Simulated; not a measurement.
# C2H6MoOS: single points with varied inputs

Aim: run C2H6MoOS under a spread of inputs, and see what each costs and gives.

Program: an electronic-structure code, Gaussian basis. Level of theory: the settings change from run to run. These are calculated values, not measurements.

### Step 1. The relaxed structure

An earlier PBE0-D4 in a triple-zeta def2 set relaxation fixed the geometry. Mo takes a core potential in def2 sets; no spin-orbit term is included.

SMILES `[CH3][Mo]([CH3])(=[O])=[S]`, 11 atoms, charge 0, spin multiplicity 1.

Atoms are counted from 1 here; the program's logs count them from 0.

Bond lengths: C1–Mo2 2.088 Å, C1–H6 1.096 Å, C1–H7 1.095 Å, C1–H8 1.091 Å, Mo2–C3 2.088 Å, Mo2–O4 1.667 Å, Mo2–S5 2.106 Å, C3–H9 1.091 Å, C3–H10 1.096 Å, C3–H11 1.095 Å. Angles: Mo2–C1–H6 107.3°, Mo2–C1–H7 108.5°, Mo2–C1–H8 112.8°, H6–C1–H7 110.2°, H6–C1–H8 109.0°, H7–C1–H8 109.0°, C1–Mo2–C3 113.6°, C1–Mo2–O4 107.9°, C1–Mo2–S5 108.3°, C3–Mo2–O4 107.9°, C3–Mo2–S5 108.3°, O4–Mo2–S5 110.8°, Mo2–C3–H9 112.8°, Mo2–C3–H10 107.3°, Mo2–C3–H11 108.5°, H9–C3–H10 109.0°, H9–C3–H11 109.0°, H10–C3–H11 110.2°.

### Step 2. B3LYP/def2-TZVPD

This run has atoms shaken by 0.15 Å, D3(BJ) dispersion, high accuracy.

Input file in.yaml:

```yaml
crystal:
  periodic: [false, false, false]
  atoms:
    - {symbol: C, position_ang: [-1.921800, 0.592456, 0.422941]}
    - {symbol: Mo, position_ang: [0.277064, 0.039125, -0.810898]}
    - {symbol: C, position_ang: [1.588624, -0.979704, 0.701525]}
    - {symbol: O, position_ang: [-0.134781, -0.889802, -2.273740]}
    - {symbol: S, position_ang: [0.990240, 2.283370, -1.395791]}
    - {symbol: H, position_ang: [-2.269863, -0.496740, 0.581289]}
    - {symbol: H, position_ang: [-1.367620, 0.943303, 1.116285]}
    - {symbol: H, position_ang: [-2.775194, 0.833592, -0.283299]}
    - {symbol: H, position_ang: [2.530905, -1.144095, -0.112359]}
    - {symbol: H, position_ang: [0.993704, -1.896775, 0.777300]}
    - {symbol: H, position_ang: [1.738959, -0.113531, 1.449623]}
basis:
  gaussian: {orbitals: def2-TZVPD}
hamiltonian: {xc: {name: B3LYP}, dispersion: d3bj}
accuracy: high
output: {forces: true}
```

The run is started by

```sh
$ dft run in.yaml --threads 4 --pin off --events-out ev --progress --plain --max-ram 11315MiB
```

Output, shortened:

```text
Functional definition: B3LYP
  name "B3LYP"
  cite "Stephens, Devlin, Chabalowski & Frisch, J. Phys. Chem. 98, 11623 (1994) doi:10.1021/j100096a001"
  cite "Becke, Phys. Rev. A 38, 3098 (1988) doi:10.1103/PhysRevA.38.3098"
  cite "Lee, Yang & Parr, Phys. Rev. B 37, 785 (1988) doi:10.1103/PhysRevB.37.785"
  cite "Vosko, Wilk & Nusair, Can. J. Phys. 58, 1200 (1980) doi:10.1139/p80-159"
[...]
4322 factors; integrals over basis functions are off by at most 1.5e-8 eV
[...]
mean field -16912.12096530 eV, -621.5089820273 hartree, gradient 9.7e-8 eV, S^2 0.000000; 0 other end points of the search recorded, 0 dependent functions left out
[...]
reference -16912.12101728 eV, -621.5089839376 hartree; 28, 28 occupied and 226, 226 virtual orbitals, 4322 factors
Total energy: -16912.65189142 eV, -621.5284932026 hartree
Atom 0 at    -1.921800     0.592456     0.422941 Å, force    -3.215132    -6.681323    -7.341845 eV/Å
Atom 1 at     0.277064     0.039125    -0.810898 Å, force    -1.452379     2.252055    -3.326971 eV/Å
Atom 2 at     1.588624    -0.979704     0.701525 Å, force     1.109057     1.974237    -3.934159 eV/Å
Atom 3 at    -0.134781    -0.889802    -2.273740 Å, force     1.286781     2.169951     4.068905 eV/Å
Atom 4 at     0.990240     2.283370    -1.395791 Å, force    -1.197341    -4.359271     1.247619 eV/Å
Atom 5 at    -2.269863    -0.496740     0.581289 Å, force     1.066350     1.281988     0.480935 eV/Å
Atom 6 at    -1.367620     0.943303     1.116285 Å, force     2.612109     3.473727     4.913943 eV/Å
Atom 7 at    -2.775194     0.833592    -0.283299 Å, force     1.634439     1.393687     1.135676 eV/Å
Atom 8 at     2.530905    -1.144095    -0.112359 Å, force    -2.164445     0.355330     2.609587 eV/Å
Atom 9 at     0.993704    -1.896775     0.777300 Å, force     0.458639     0.181574     0.948090 eV/Å
Atom 10 at     1.738959    -0.113531     1.449623 Å, force    -0.138077    -2.041955    -0.801780 eV/Å
Dipole moment:    -0.113121    -0.354519     0.685033 e Å
```

Run time: 26 s. Hardware: 4 threads of Arm Neoverse V1, shared host; peak memory 2 GiB.

Largest force 10.435 eV/Å, dipole 3.74 D.

### Step 3. CAM-B3LYP/def2-SVPD

Options: charge -1, multiplicity 2, atoms shaken by 0.03 Å, D4 dispersion, the search for lower states set to light.

Input file in.yaml:

```yaml
crystal:
  periodic: [false, false, false]
  atoms:
    - {symbol: C, position_ang: [-1.624299, 0.476788, 0.320979]}
    - {symbol: Mo, position_ang: [0.124410, 0.201258, -0.682076]}
    - {symbol: C, position_ang: [1.538435, -0.764380, 0.429947]}
    - {symbol: O, position_ang: [-0.105284, -0.731922, -2.117478]}
    - {symbol: S, position_ang: [0.860561, 2.097239, -1.233763]}
    - {symbol: H, position_ang: [-2.089012, -0.595592, 0.534106]}
    - {symbol: H, position_ang: [-1.565308, 1.039037, 1.199468]}
    - {symbol: H, position_ang: [-2.480554, 1.054165, -0.340957]}
    - {symbol: H, position_ang: [2.468167, -0.902643, -0.102583]}
    - {symbol: H, position_ang: [1.177975, -1.699949, 0.723209]}
    - {symbol: H, position_ang: [1.726589, -0.151447, 1.337631]}
basis:
  gaussian: {orbitals: def2-SVPD}
total_charge: -1
magnetization: {spin_polarized: true, initial_magnetization: 1}
hamiltonian: {xc: {name: CAM-B3LYP}, dispersion: d4}
scf: {lower_state_search: light}
output: {forces: true}
```

Launched as before.

Output, shortened:

```text
Functional definition: CAM-B3LYP
  name "CAM-B3LYP"
  cite "Yanai, Tew & Handy, Chem. Phys. Lett. 393, 51 (2004) doi:10.1016/j.cplett.2004.06.011"
  cite "Iikura, Tsuneda, Yanai & Hirao, J. Chem. Phys. 115, 3540 (2001) doi:10.1063/1.1383587"
  cite "Becke, Phys. Rev. A 38, 3098 (1988) doi:10.1103/PhysRevA.38.3098"
  cite "Lee, Yang & Parr, Phys. Rev. B 37, 785 (1988) doi:10.1103/PhysRevB.37.785"
  cite "Vosko, Wilk & Nusair, Can. J. Phys. 58, 1200 (1980) doi:10.1139/p80-159"
[...]
  # Exact exchange under (alpha + beta erf(omega r))/r, Becke's under what is left of 1/r.
[...]
1503 factors; their error is unknown
567 factors; integrals over basis functions are off by at most 2.3e-5 eV
[...]
mean field -16903.55806912 eV, -621.1943013971 hartree, gradient 2.8e-5 eV, S^2 0.755790; 2 other end points of the search recorded, 0 dependent functions left out
[...]
Atom 1 at     0.124410     0.201258    -0.682076 Å, force     0.011757    -0.611869    -3.689620 eV/Å
Atom 2 at     1.538435    -0.764380     0.429947 Å, force     1.036116     1.275525     1.035532 eV/Å
Atom 3 at    -0.105284    -0.731922    -2.117478 Å, force    -0.298266    -0.369054     1.108574 eV/Å
Atom 4 at     0.860561     2.097239    -1.233763 Å, force     0.817598     2.061640     0.116765 eV/Å
Atom 5 at    -2.089012    -0.595592     0.534106 Å, force     0.728706     1.942556    -0.128060 eV/Å
Atom 6 at    -1.565308     1.039037     1.199468 Å, force     0.152813     0.922392     1.998666 eV/Å
Atom 7 at    -2.480554     1.054165    -0.340957 Å, force     1.898770    -1.300677     1.295014 eV/Å
Atom 8 at     2.468167    -0.902643    -0.102583 Å, force     0.682442    -0.017642    -0.319736 eV/Å
Atom 9 at     1.177975    -1.699949     0.723209 Å, force    -0.673124    -2.027514     0.755330 eV/Å
Atom 10 at     1.726589    -0.151447     1.337631 Å, force     0.065121    -0.226250    -0.172329 eV/Å
Dipole moment:    -0.147340    -0.339697     0.647486 e Å
```

Run time: 19 s. Hardware: 4 threads of Arm Neoverse V1, shared host; peak memory 1.1 GiB.

Largest force 5.126 eV/Å, ⟨S²⟩ 0.756.

### Step 4. LC-wPBE/ANO-RCC-VTZP

Options: charge +1, multiplicity 2, atoms shaken by 0.08 Å.

Input file in.yaml:

```yaml
crystal:
  periodic: [false, false, false]
  atoms:
    - {symbol: C, position_ang: [-1.684560, 0.568432, 0.354798]}
    - {symbol: Mo, position_ang: [0.071121, 0.309719, -0.685985]}
    - {symbol: C, position_ang: [1.629288, -0.863353, 0.508867]}
    - {symbol: O, position_ang: [-0.236877, -0.811533, -2.164580]}
    - {symbol: S, position_ang: [0.807942, 2.178502, -1.322623]}
    - {symbol: H, position_ang: [-2.090081, -0.613766, 0.433156]}
    - {symbol: H, position_ang: [-1.497914, 1.104814, 1.263949]}
    - {symbol: H, position_ang: [-2.401015, 0.855248, -0.365650]}
    - {symbol: H, position_ang: [2.449003, -0.896295, -0.160103]}
    - {symbol: H, position_ang: [1.111824, -1.688690, 0.497871]}
    - {symbol: H, position_ang: [1.734422, -0.041816, 1.236540]}
basis:
  gaussian: {orbitals: ANO-RCC-VTZP}
total_charge: 1
magnetization: {spin_polarized: true, initial_magnetization: 1}
hamiltonian: {xc: {name: LC-wPBE}}
output: {forces: true}
```

Same command.

Output, shortened:

```text
Functional definition: LC-wPBE
  name "LC-wPBE"
  cite "Vydrov & Scuseria, J. Chem. Phys. 125, 234109 (2006) doi:10.1063/1.2409292"
  cite "Heyd & Scuseria, J. Chem. Phys. 120, 7274 (2004) doi:10.1063/1.1668634"
  cite "Ernzerhof & Perdew, J. Chem. Phys. 109, 3313 (1998) doi:10.1063/1.476928"
  cite "Perdew, Burke & Ernzerhof, Phys. Rev. Lett. 77, 3865 (1996) doi:10.1103/PhysRevLett.77.3865"
  parent pbe
[...]
1919 factors; their error is unknown
656 factors; integrals over basis functions are off by at most 1.2e-5 eV
[...]
mean field -125224.50256577 eV, -4601.9155890758 hartree, gradient 5.0e-6 eV, S^2 1.014059; 6 other end points of the search recorded, 0 dependent functions left out
[...]
reference -125224.50256579 eV, -4601.9155890762 hartree; 42, 41 occupied and 234, 235 virtual orbitals, 1919 factors
Total energy: -125224.50256579 eV, -4601.9155890762 hartree
Relativity: scalar
[...]
Atom 1 at     0.071121     0.309719    -0.685985 Å, force     0.028701    -4.901981    -2.262260 eV/Å
Atom 2 at     1.629288    -0.863353     0.508867 Å, force     0.267760     7.527106    -2.393918 eV/Å
Atom 3 at    -0.236877    -0.811533    -2.164580 Å, force     0.803410     3.512438     3.780840 eV/Å
Atom 4 at     0.807942     2.178502    -1.322623 Å, force    -0.021695    -0.223142    -0.135018 eV/Å
Atom 5 at    -2.090081    -0.613766     0.433156 Å, force     1.541877     2.802409     0.487740 eV/Å
Atom 6 at    -1.497914     1.104814     1.263949 Å, force    -0.521866     0.294758     0.551835 eV/Å
Atom 7 at    -2.401015     0.855248    -0.365650 Å, force    -1.074984     1.436168    -0.418720 eV/Å
Atom 8 at     2.449003    -0.896295    -0.160103 Å, force     1.134182    -0.161346    -0.388705 eV/Å
Atom 9 at     1.111824    -1.688690     0.497871 Å, force    -2.738684    -4.741591     1.247596 eV/Å
Atom 10 at     1.734422    -0.041816     1.236540 Å, force     0.039115    -1.251401     0.638763 eV/Å
Dipole moment:    -0.051770     0.149670     0.551073 e Å
```

Wall time 74 s (4 threads of Arm Neoverse V1, shared host); peak memory 2.2 GiB.

Largest force 7.903 eV/Å, ⟨S²⟩ 1.014. The spin excess of 0.26 shows a contaminated determinant.

### Step 5. r2SCAN/ANO-RCC-VTZP

Set apart from the defaults: charge -1, multiplicity 2, D3(BJ) with three-body dispersion.

Input file in.yaml:

```yaml
crystal:
  periodic: [false, false, false]
  atoms:
    - {symbol: C, position_ang: [-1.702222, 0.453181, 0.281585]}
    - {symbol: Mo, position_ang: [0.118841, 0.211894, -0.711674]}
    - {symbol: C, position_ang: [1.570077, -0.765015, 0.428756]}
    - {symbol: O, position_ang: [-0.159316, -0.700629, -2.078749]}
    - {symbol: S, position_ang: [0.851680, 2.119084, -1.220793]}
    - {symbol: H, position_ang: [-2.068836, -0.547399, 0.539692]}
    - {symbol: H, position_ang: [-1.527668, 1.037828, 1.190387]}
    - {symbol: H, position_ang: [-2.452845, 0.959846, -0.327482]}
    - {symbol: H, position_ang: [2.513515, -0.891605, -0.105106]}
    - {symbol: H, position_ang: [1.171554, -1.753248, 0.687244]}
    - {symbol: H, position_ang: [1.750521, -0.180939, 1.336738]}
basis:
  gaussian: {orbitals: ANO-RCC-VTZP}
total_charge: -1
magnetization: {spin_polarized: true, initial_magnetization: 1}
hamiltonian: {xc: {name: r2SCAN}, dispersion: d3bjatm}
output: {forces: true}
```

Launched as before.

Output, shortened:

```text
Functional definition: r2SCAN
  name "r2SCAN"
  cite "Furness, Kaplan, Ning, Perdew & Sun, J. Phys. Chem. Lett. 11, 8208 (2020) doi:10.1021/acs.jpclett.0c02405"
  cite "Furness, Kaplan, Ning, Perdew & Sun, J. Phys. Chem. Lett. 11, 9248 (2020) doi:10.1021/acs.jpclett.0c03077"
  parent r2scan
[...]
1919 factors; their error is unknown
[...]
mean field -125252.69348981 eV, -4602.9515864257 hartree, gradient 4.2e-5 eV, S^2 0.756133; 3 other end points of the search recorded, 0 dependent functions left out
[...]
reference -125252.69354197 eV, -4602.9515883426 hartree; 43, 42 occupied and 233, 234 virtual orbitals, 1919 factors
Total energy: -125252.78164997 eV, -4602.9548262517 hartree
Relativity: scalar
Atom 0 at    -1.702222     0.453181     0.281585 Å, force    -0.523725    -0.235219     0.571397 eV/Å
Atom 1 at     0.118841     0.211894    -0.711674 Å, force     0.181212     0.506328     0.160803 eV/Å
Atom 2 at     1.570077    -0.765015     0.428756 Å, force     0.195223    -0.504972     0.603505 eV/Å
Atom 3 at    -0.159316    -0.700629    -2.078749 Å, force    -0.667338    -1.994067    -1.669862 eV/Å
Atom 4 at     0.851680     2.119084    -1.220793 Å, force     0.863366     2.307654    -0.096274 eV/Å
Atom 5 at    -2.068836    -0.547399     0.539692 Å, force    -0.173491     0.095693     0.183646 eV/Å
Atom 6 at    -1.527668     1.037828     1.190387 Å, force    -0.145604    -0.074951     0.075415 eV/Å
Atom 7 at    -2.452845     0.959846    -0.327482 Å, force    -0.116680     0.091912    -0.062511 eV/Å
Atom 8 at     2.513515    -0.891605    -0.105106 Å, force     0.153028    -0.008083    -0.050258 eV/Å
Atom 9 at     1.171554    -1.753248     0.687244 Å, force     0.179654    -0.035363     0.199518 eV/Å
Atom 10 at     1.750521    -0.180939     1.336738 Å, force     0.054354    -0.148931     0.084622 eV/Å
Dipole moment:    -0.163689    -0.384870     0.454539 e Å
```

Run time: 57 s. Hardware: 4 threads of Arm Neoverse V1, shared host; peak memory 0.89 GiB.

Largest force 2.685 eV/Å, ⟨S²⟩ 0.756.

(Continued in part 2 of 2.)
